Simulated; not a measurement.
# Cs2RbPdF6: bonding charge in real space

For Cs2RbPdF6 at its listed geometry, this session asks how the density differs from that of free atoms, which states sit where and how charge passes between sublattices.

Method: DFT LDA, scalar-relativistic, plane waves, PAW.

### Step 1. Starting point

Symmetry: Fm-3m, No. 225, cubic system. The conventional cell has a = 9.489 Å, b = 9.489 Å, c = 9.489 Å, α = 90.00°, β = 90.00°, γ = 90.00°. Around Cs (site symmetry -43m) lie 12 F at 3.37 Å. Around Rb (site symmetry m-3m) lie 6 F at 2.68 Å. Pd (site symmetry m-3m) has 6 F at 2.07 Å as nearest neighbours. F (site symmetry 4mm) is surrounded by 1 Pd at 2.07 Å and 1 Rb at 2.68 Å.

Structure file:

```
Cs Rb Pd F
1.0
     0.00000    4.74437    4.74437
     4.74437    0.00000    4.74437
     4.74437    4.74437    0.00000
Cs Rb Pd F
2 1 1 6
Cartesian
  2.3722 2.3722 2.3722
  7.1166 7.1166 7.1166
  4.7444 4.7444 4.7444
  0.0000 0.0000 0.0000
  2.0688 4.7444 4.7444
  7.4199 4.7444 4.7444
  4.7444 2.0688 4.7444
  4.7444 7.4199 4.7444
  4.7444 4.7444 2.0688
  4.7444 4.7444 7.4199
```

The structure comes from the Materials Project (structure only).

### Step 2. Ground state at the listed geometry

Input file input.yaml:

```yaml
crystal:
  lattice:
    - [0.0, 4.74437, 4.74437]
    - [4.74437, 0.0, 4.74437]
    - [4.74437, 4.74437, 0.0]
  atoms:
    - { symbol: Cs, position: [0.25, 0.25, 0.25] }
    - { symbol: Cs, position: [0.75, 0.75, 0.75] }
    - { symbol: Rb, position: [0.5, 0.5, 0.5] }
    - { symbol: Pd, position: [0.0, 0.0, 0.0], spin: 1.0 }
    - { symbol: F, position: [0.781971, 0.218029, 0.218029] }
    - { symbol: F, position: [0.218029, 0.781971, 0.781971] }
    - { symbol: F, position: [0.218029, 0.781971, 0.218029] }
    - { symbol: F, position: [0.781971, 0.218029, 0.781971] }
    - { symbol: F, position: [0.218029, 0.218029, 0.781971] }
    - { symbol: F, position: [0.781971, 0.781971, 0.218029] }
magnetization:
  spin_polarized: true
basis:
  ecutwfc: 420
  fft_grid_basis: typed
kpoints:
  mp_grid: { grid: [6, 6, 6] }
hamiltonian:
  xc: lda
  pseudopotentials: { kind: paw }
scf:
  occupations: { method: gaussian, width: 0.05 }
output:
  forces: true
  stress: true
  eigenvalues: true
  bader: true
  write_density: true
  volumetric_format: npy
  populations: true
  elf: true
```

The run is started by

```bash
$ dft run input.yaml --threads 2 --pin off --max-ram 4096MiB --backend cpu --events-out ev --progress --plain --runs-dir out
```

What it wrote, cut to the lines that bear on the results:

```text
Warning: RAYON_NUM_THREADS=2 ignored (pool sized by the plan → 2); use --threads N
[...]
Pseudopotentials: kind: paw
Pseudopotential: Cs, paw, valence charge 9, recommended cutoff 420 eV (normal), Cs.paw
Pseudopotential: Rb, paw, valence charge 9, recommended cutoff 420 eV (normal), Rb.paw
Pseudopotential: Pd, paw, valence charge 18, recommended cutoff 420 eV (normal), Pd.paw
Pseudopotential: F, paw, valence charge 7, recommended cutoff 420 eV (normal), F.paw
Functional definition: SPW92
[...]
Crystal: 10 atoms, lattice volume = 213.582 Å³
Basis set: ecut = 420 eV, 4279 PW (Γ)
Bands: 54, of which v1, the nominal top of the filled ones, is band 44 counted from 1 (43 counted from 0)
Symmetry: 48 space group operations
Space group: Fm-3m (ITA 225), of the structure as read, at distance tolerance 6.0e-5 Å
Magnetic group: BNS 225.116 (UNI 1618), of the structure as read, at distance tolerance 6.0e-5 Å
k-points: 16 of 216
[...]
Starting moments: Σ|m| = 1 μB on 1 of 10 sites
[...]
SCF iter   1: F=—  HF=-25807.646153 eV  |F-HF|=—  |Δ(HF+E_count)|=         —  Δρ=8.45e-2 (↑8.45e-2 ↓8.28e-2)  dr2=6.19e1  dr2_m=3.34e-1  M=0.509 μB ∫|m|=0.530 μB  β_m=0.30  ethr=3.10e-3  ⟨swp⟩=9.5  Hψ=8087  notcnv=0
[...]
spin=Collinear: Kerker preconditioning applied to the charge; magnetization (m = ρ↑ − ρ↓) channel mixes plain (no charge-response kernel on spin).
[...]
  atom   3  Rb     0.00000000    -0.00000000     0.00000000
  atom   4  Pd    -0.00000000    -0.00000000    -0.00000000
  atom   5  F     -0.56033926     0.00000000     0.00000000
  atom   6  F      0.56033926    -0.00000000     0.00000000
  atom   7  F     -0.00000000    -0.56033926     0.00000000
  atom   8  F      0.00000000     0.56033926    -0.00000000
[...]
--- Stress (GPa, compression-positive) ---
       -5.581988       0.000000      -0.000000
       -0.000000      -5.581988       0.000000
       -0.000000       0.000000      -5.581988
  P = ⅓ Tr σ = -5.5820 GPa (-55.820 kbar)
--- Band table (eV; the first three rows and the last of 32) ---
[...]
--- Löwdin populations: 10 sites ---
  site symbol       q [e]    m [muB]
     0     Cs      8.1360    -0.0005
     1     Cs      8.1360    -0.0005
     2     Rb      8.1691     0.0063
     3     Pd     16.2005     0.6115
     4      F      7.6420     0.0616
     5      F      7.6420     0.0616
     6      F      7.6420     0.0616
     7      F      7.6420     0.0616
     8      F      7.6420     0.0616
     9      F      7.6420     0.0616
  spilling = 0.005821 (of n_electrons = 87.000000)
--- Bader charges: 10 sites ---
  site symbol  charge [e]  shift [e]    m [muB]
     0     Cs      0.9133     0.0000     0.0002
     1     Cs      0.9133     0.0000     0.0002
     2     Rb      0.8888     0.0000     0.0153
     3     Pd      1.4315     0.0019     0.6437
     4      F     -0.6911     0.0003     0.0568
     5      F     -0.6911     0.0003     0.0568
     6      F     -0.6911     0.0003     0.0568
     7      F     -0.6911     0.0003     0.0568
     8      F     -0.6911     0.0003     0.0568
     9      F     -0.6911     0.0003     0.0568
  estimated error of the sums over rays = 1.3e-4 e
```

Wall time 76 s (2 threads of Arm Neoverse N1, shared host); peak memory 0.65 GiB.

### Step 3. The fields of the base run

Axes a, b and c in the maps are those of this run's conventional cell (a, b, c = 9.489, 9.489, 9.489 Å).

Density in a lattice plane of the grid's cell (edges 9.49 and 9.49 Å, at 0.000 of the third edge), which holds Rb and Pd and F.

Ten even steps from ' ' (0.01 e/Å³) to '@' (13.79 e/Å³):
```
++--    ..::..        ......        ..::..    --
                                                
..                                              
%%--                                          --
**::                  ::**::                  ::
                      --%%--                    
                        ..                      
                                                
....        ..::..    --++--    ..::..        ..
  ..        **@@::  ..##@@##..  ::@@**        ..
....        ..::..    --++--    ..::..        ..
                                                
                        ..                      
                      --%%--                    
**::                  ::**::                  ::
%%--                                          --
..                                              
                                                
++--    ..::..        ......        ..::..    --
@@##..  ::@@**        ..  ..        **@@::  ..##
```
Columns run along the first of these edges and rows up along the second, over one cell in 24 and 20 even steps from the bottom left corner. Atoms in the plane (fractional): Rb at (0.00, 0.50), Rb at (0.50, 0.00), Pd at (0.00, 0.00), Pd at (0.50, 0.50), F at (0.22, 0.00), F at (0.72, 0.50), F at (0.28, 0.50), F at (0.78, 0.00), F at (0.00, 0.22), F at (0.50, 0.72), F at (0.00, 0.78), F at (0.50, 0.28).

ELF in the same plane.

Ten even steps from ' ' (0.00) to '@' (0.86):
```
==**--::%%@@@@##..--@@@@##@@@@--..##@@@@%%::--**
......  --####--  ..**@@@@@@**..  --####--  ....
%%##--      ..                      ..      --##
++@@%%--          ..==**##**==..          --%%@@
##@@%%--          --%%@@##@@%%--          --%%@@
##**==..          --%%@@++@@%%--          ..==**
            ..      --##%%##--      ..          
@@@@**..  --####--  ..........  --####--  ..**@@
##@@@@--..##@@@@%%::--**==**--::%%@@@@##..--@@@@
  **@@==..%%##++%%--::==::==::--%%++##%%..==@@**
##@@@@--..##@@@@%%::--**==**--::%%@@@@##..--@@@@
@@@@**..  --####--  ..........  --####--  ..**@@
            ..      --##%%##--      ..          
##**==..          --%%@@++@@%%--          ..==**
##@@%%--          --%%@@##@@%%--          --%%@@
++@@%%--          ..==**##**==..          --%%@@
%%##--      ..                      ..      --##
......  --####--  ..**@@@@@@**..  --####--  ....
==**--::%%@@@@##..--@@@@##@@@@--..##@@@@%%::--**
::==::--%%++##%%..==@@**  **@@==..%%##++%%--::==
```
Columns run along the first of these edges and rows up along the second, over one cell in 24 and 20 even steps from the bottom left corner. Atoms in the plane (fractional): Rb at (0.00, 0.50), Rb at (0.50, 0.00), Pd at (0.00, 0.00), Pd at (0.50, 0.50), F at (0.22, 0.00), F at (0.72, 0.50), F at (0.28, 0.50), F at (0.78, 0.00), F at (0.00, 0.22), F at (0.50, 0.72), F at (0.00, 0.78), F at (0.50, 0.28).

Both are smooth fields of the valence electrons: close to the nuclei they are not physical.

Spin density (up less down) in a lattice plane of the grid's cell (edges 9.49 and 9.49 Å, at 0.000 of the third edge), which holds Rb and Pd and F.

Ten even steps from ' ' (0.00 e/Å³) to '@' (0.70 e/Å³):
```
@@::                                          ::
..                                              
                                                
==                                              
::                      ::                      
                        ==                      
                                                
                        ..                      
                      ::@@::                    
            ::--..  --@@##@@--  ..--::          
                      ::@@::                    
                        ..                      
                                                
                        ==                      
::                      ::                      
==                                              
                                                
..                                              
@@::                                          ::
##@@--  ..--::                      ::--..  --@@
```
Columns run along the first of these edges and rows up along the second, over one cell in 24 and 20 even steps from the bottom left corner. Atoms in the plane (fractional): Rb at (0.00, 0.50), Rb at (0.50, 0.00), Pd at (0.00, 0.00), Pd at (0.50, 0.50), F at (0.22, 0.00), F at (0.72, 0.50), F at (0.28, 0.50), F at (0.78, 0.00), F at (0.00, 0.22), F at (0.50, 0.72), F at (0.00, 0.78), F at (0.50, 0.28).

The highest ELF values outside the cores: 0.84 beside F, off the lines to its neighbours, 0.6 Å from F; 0.84 in the shell around F, 0.6 Å from F.

The reference for the deformation density is the superposition of neutral spherical atoms (taken from a run stopped after its first cycle, not shown).

Deformation density: the crystal less neutral atoms. These are valence pseudo-densities (PAW): inside the atomic spheres they are not the true ones.

Deformation density in a lattice plane of the grid's cell (edges 6.71 and 6.71 Å, at 0.218 of the third edge), which holds F.

Ten even steps from ' ' (-225.64 × 10⁻³ e/Å³) to '@' (212.54 × 10⁻³ e/Å³):
```
==++++++++++++++==========++++++++++++++========
==++**********++++========++++****##****++++====
==++****++@@%%**++++======++++**##@@%%++****++==
==++**++  ++@@##**++++======++++**%%@@..--**++++
++++++**##@@**++**++++======++++++**--%%@@##**++
++++++++**%%@@##**++++++======++++++**##@@##**++
++++++++++********++++++========++++++********++
++++====++++++++++++++++============++++++++++++
++++======++++++++++++==================++++++++
++============++================================
============================++++++++++==========
==========================++++++++++++++++======
======++++++++++==========++++++********++++++==
======++++====++++======++++++**##**++##**++++++
++======++======++========++++**##@@**%%@@##++++
++==========++++++==========++++**%%@@--%%##**++
++++==========++++==========++++++**##----****++
++++============================++++**********++
++++++++====================++==++++++++++++++++
==++++++++++++==========++++++++++++++==========
```
Columns run along the first of these edges and rows up along the second, over one cell in 24 and 20 even steps from the bottom left corner. Atoms in the plane (fractional): F at (0.78, 0.22), F at (0.78, 0.78), F at (0.22, 0.78).

> What does the deformation density say about the bonding?

F–Pd (2.07 Å): Δρ is −0.09 e/Å³ at the midpoint, with little build-up between the atoms. F–Rb (2.68 Å): Δρ is about zero at the midpoint, so little bond charge builds up halfway. Cs–F (3.37 Å): Δρ is −0.006 e/Å³ at the midpoint, with little build-up between the atoms. Outside the cores the largest gain is 0.14 e/Å³, at the edge of the F core regions, and the largest loss 0.21 e/Å³, at the edge of the Pd core regions. The rearranged charge, half the integral of |Δρ|, is about 0.23 e an atom. Bader charges: Cs +0.91, Rb +0.89, Pd +1.43 and F −0.69 e.

> Does the calculation give a gap?

It is metallic at this level of theory.

(Part 1 of 2 ends here.)
